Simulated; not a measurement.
**GeNO (doublet): geometry optimisation**

Where does this start of GeNO (doublet) end when it is relaxed?

Method: UKS PBE0/def2-TZVP; program: unnamed code, Gaussian basis.

### Step 1. Starting geometry

3 atoms, charge 0, spin multiplicity 2.

Atoms are counted from 1 here; the program's logs count them from 0.

Bond lengths: Ge1–O2 1.641 Å, O2–N3 1.243 Å. Angles: Ge1–O2–N3 180.0°.

The start was built by rule and, where that kept it together, relaxed with GFN2-xTB. Sticks and bond lists go by distance. No spin-orbit coupling is included. 

### Step 2. Relaxation

in.yaml

```yaml
crystal:
  periodic: [false, false, false]
  atoms:
    - {symbol: Ge, position_ang: [0.000000, 0.000000, -1.508611]}
    - {symbol: O, position_ang: [0.000000, 0.000000, 0.132818]}
    - {symbol: N, position_ang: [0.000000, 0.000000, 1.375793]}
basis:
  gaussian: {orbitals: def2-TZVP}
magnetization: {spin_polarized: true, initial_magnetization: 1}
hamiltonian: {xc: pbe0}
relax: {f_tol: 0.004, max_steps: 80}
```

Run with:

```sh
$ dft run in.yaml --threads 1 --pin off --events-out ev --progress --plain --max-ram 2176MiB
```

The log of the run:

```text
Functional definition: PBE0
  name "PBE0"
  cite "Adamo & Barone, J. Chem. Phys. 110, 6158 (1999) doi:10.1063/1.478522"
  cite "Perdew, Burke & Ernzerhof, Phys. Rev. Lett. 77, 3865 (1996) doi:10.1103/PhysRevLett.77.3865"
  parent pbe
  parameter a = 0.25
  parameter kappa = 0.804
  parameter beta = 0.06672455060314922
  exchange = (1 - a)*pbe_x(kappa = kappa, mu = beta*pi^2/3) + a*exact_x
  correlation = pbe_c(beta = beta)
707 factors; their error is unknown
mean field evaluation 1: about -60030.7558 eV, gradient 4.2e1 eV
mean field evaluation 2: about -59910.1216 eV, gradient 1.3e2 eV
mean field evaluation 4: about -60036.0107 eV, gradient 3.1e1 eV
mean field evaluation 8: about -60040.7817 eV, gradient 8.2e-1 eV
mean field evaluation 16: about -60041.2280 eV, gradient 9.6e-3 eV
mean field evaluation 32: about -60041.2280 eV, gradient 3.1e-3 eV
mean field evaluation 64: about -60039.6911 eV, gradient 8.9e0 eV
mean field -60041.22795682 eV, -2206.4744300073 hartree, gradient 7.3e-5 eV, S^2 1.349602; 6 other end points of the search recorded, 0 dependent functions left out
the calculation of the forces begins
reference -60041.22797761 eV, -2206.4744307713 hartree; 24, 23 occupied and 86, 87 virtual orbitals, 707 factors
relax step   1: F+E_penalty+E_count = -60041.22795682 eV  Δ(F+E_penalty+E_count) = +0.000e0 eV  max|allowed force component| = 4.647e0 eV/Å  Δτ_max = 0.0000 Å  (191 SCF iters, accepted)
these checks for a lower state are left out or cut short: starts, cluster_reference, orbital_swaps, neighbouring_geometries, increment
707 factors; their error is unknown
mean field -60041.44298709 eV, -2206.4823322239 hartree, gradient 1.6e-5 eV, S^2 1.411282; 1 other end points of the search recorded, 0 dependent functions left out
the calculation of the forces begins
reference -60041.44300806 eV, -2206.4823329945 hartree; 24, 23 occupied and 86, 87 virtual orbitals, 707 factors
relax step   2: F+E_penalty+E_count = -60041.44298709 eV  Δ(F+E_penalty+E_count) = -2.150e-1 eV  max|allowed force component| = 2.367e0 eV/Å  Δτ_max = 0.0437 Å  (84 SCF iters, accepted)
these checks for a lower state are left out or cut short: starts, cluster_reference, orbital_swaps, neighbouring_geometries, increment
707 factors; their error is unknown
mean field evaluation 96: about -60041.2854 eV, gradient 1.5e-5 eV
mean field -60041.54310433 eV, -2206.4860114643 hartree, gradient 1.9e-5 eV, S^2 1.462407; 1 other end points of the search recorded, 0 dependent functions left out
the calculation of the forces begins
reference -60041.54312539 eV, -2206.4860122385 hartree; 24, 23 occupied and 86, 87 virtual orbitals, 707 factors
relax step   3: F+E_penalty+E_count = -60041.54310433 eV  Δ(F+E_penalty+E_count) = -1.001e-1 eV  max|allowed force component| = 9.161e-1 eV/Å  Δτ_max = 0.0477 Å  (82 SCF iters, accepted)
these checks for a lower state are left out or cut short: starts, cluster_reference, orbital_swaps, neighbouring_geometries, increment
707 factors; their error is unknown
mean field -60041.54718484 eV, -2206.4861614203 hartree, gradient 1.4e-5 eV, S^2 1.454484; 1 other end points of the search recorded, 0 dependent functions left out
the calculation of the forces begins
reference -60041.54720583 eV, -2206.4861621919 hartree; 24, 23 occupied and 86, 87 virtual orbitals, 707 factors
relax step   4: F+E_penalty+E_count = -60041.54718484 eV  Δ(F+E_penalty+E_count) = -4.081e-3 eV  max|allowed force component| = 6.096e-1 eV/Å  Δτ_max = 0.0119 Å  (81 SCF iters, accepted)
these checks for a lower state are left out or cut short: starts, cluster_reference, orbital_swaps, neighbouring_geometries, increment
707 factors; their error is unknown
mean field evaluation 128: about -60041.5541 eV, gradient 2.0e-5 eV
mean field -60041.55410051 eV, -2206.4864155668 hartree, gradient 2.0e-5 eV, S^2 1.471775; 1 other end points of the search recorded, 0 dependent functions left out
the calculation of the forces begins
reference -60041.55412156 eV, -2206.4864163402 hartree; 24, 23 occupied and 86, 87 virtual orbitals, 707 factors
relax step   5: F+E_penalty+E_count = -60041.55410051 eV  Δ(F+E_penalty+E_count) = -6.916e-3 eV  max|allowed force component| = 4.885e-2 eV/Å  Δτ_max = 0.0145 Å  (83 SCF iters, accepted)
these checks for a lower state are left out or cut short: starts, cluster_reference, orbital_swaps, neighbouring_geometries, increment
707 factors; their error is unknown
mean field -60041.55417047 eV, -2206.4864181377 hartree, gradient 1.8e-5 eV, S^2 1.473325; 1 other end points of the search recorded, 0 dependent functions left out
the calculation of the forces begins
reference -60041.55419152 eV, -2206.4864189111 hartree; 24, 23 occupied and 86, 87 virtual orbitals, 707 factors
relax step   6: F+E_penalty+E_count = -60041.55417047 eV  Δ(F+E_penalty+E_count) = -6.996e-5 eV  max|allowed force component| = 7.165e-4 eV/Å  Δτ_max = 0.0019 Å  (83 SCF iters, accepted)
707 factors; their error is unknown
mean field evaluation 160: about -60036.6429 eV, gradient 3.2e1 eV
mean field evaluation 192: about -60040.7119 eV, gradient 4.2e-2 eV
mean field -60041.55417047 eV, -2206.4864181377 hartree, gradient 3.3e-5 eV, S^2 1.473325; 8 other end points of the search recorded, 0 dependent functions left out
the calculation of the forces begins
reference -60041.55419152 eV, -2206.4864189111 hartree; 24, 23 occupied and 86, 87 virtual orbitals, 707 factors
Total energy: -60041.55419152 eV, -2206.4864189111 hartree
Atom 0 at    -0.000000     0.000000    -1.618174 Å, force     0.000000     0.000000    -0.000299 eV/Å
Atom 1 at     0.000000    -0.000000     0.189484 Å, force    -0.000000    -0.000000     0.000717 eV/Å
Atom 2 at    -0.000000     0.000000     1.428690 Å, force     0.000000     0.000000    -0.000417 eV/Å
Dipole moment:    -0.000000    -0.000000    -0.565396 e Å
```

It took 51 s on 1 thread of Arm Neoverse V2, shared host; peak memory 0.25 GiB.

Relaxation path:

```csv
step,energy from step 1 (eV),largest force component (eV/Å)
1,0.0000,4.6474
2,-0.2150,2.3666
3,-0.3151,0.9161
4,-0.3192,0.6096
5,-0.3261,0.0489
6,-0.3262,0.0007
```

Bond lengths before and after, largest changes first:

```csv
bond,before (Å),after (Å),change (Å)
Ge1–O2,1.641,1.808,+0.166
O2–N3,1.243,1.239,-0.004
```

Mulliken charges at the end point, from the report:

```csv
atom,value (e)
Ge1,0.27
O2,-0.18
N3,-0.09
```

At the end: Bond lengths: Ge1–O2 1.808 Å, O2–N3 1.239 Å. Angles: Ge1–O2–N3 180.0°.

### Step 3. Results

| quantity | value |
| --- | --- |
| steps | 6 |
| energy gained | 0.326 eV |
| shift from the start (rms) | 0.077 Å |
| total energy | -60041.5542 eV |
| dipole moment | 2.72 D |
| ⟨S²⟩ | 1.473 |

The bonds of the start are those of the end. Ge1–O2 went from 1.641 to 1.808 Å. The determinant is spin-contaminated (excess 0.72). No vibrations were run, so this is a stationary point, not a proven minimum, and this spin need not be the ground state's.
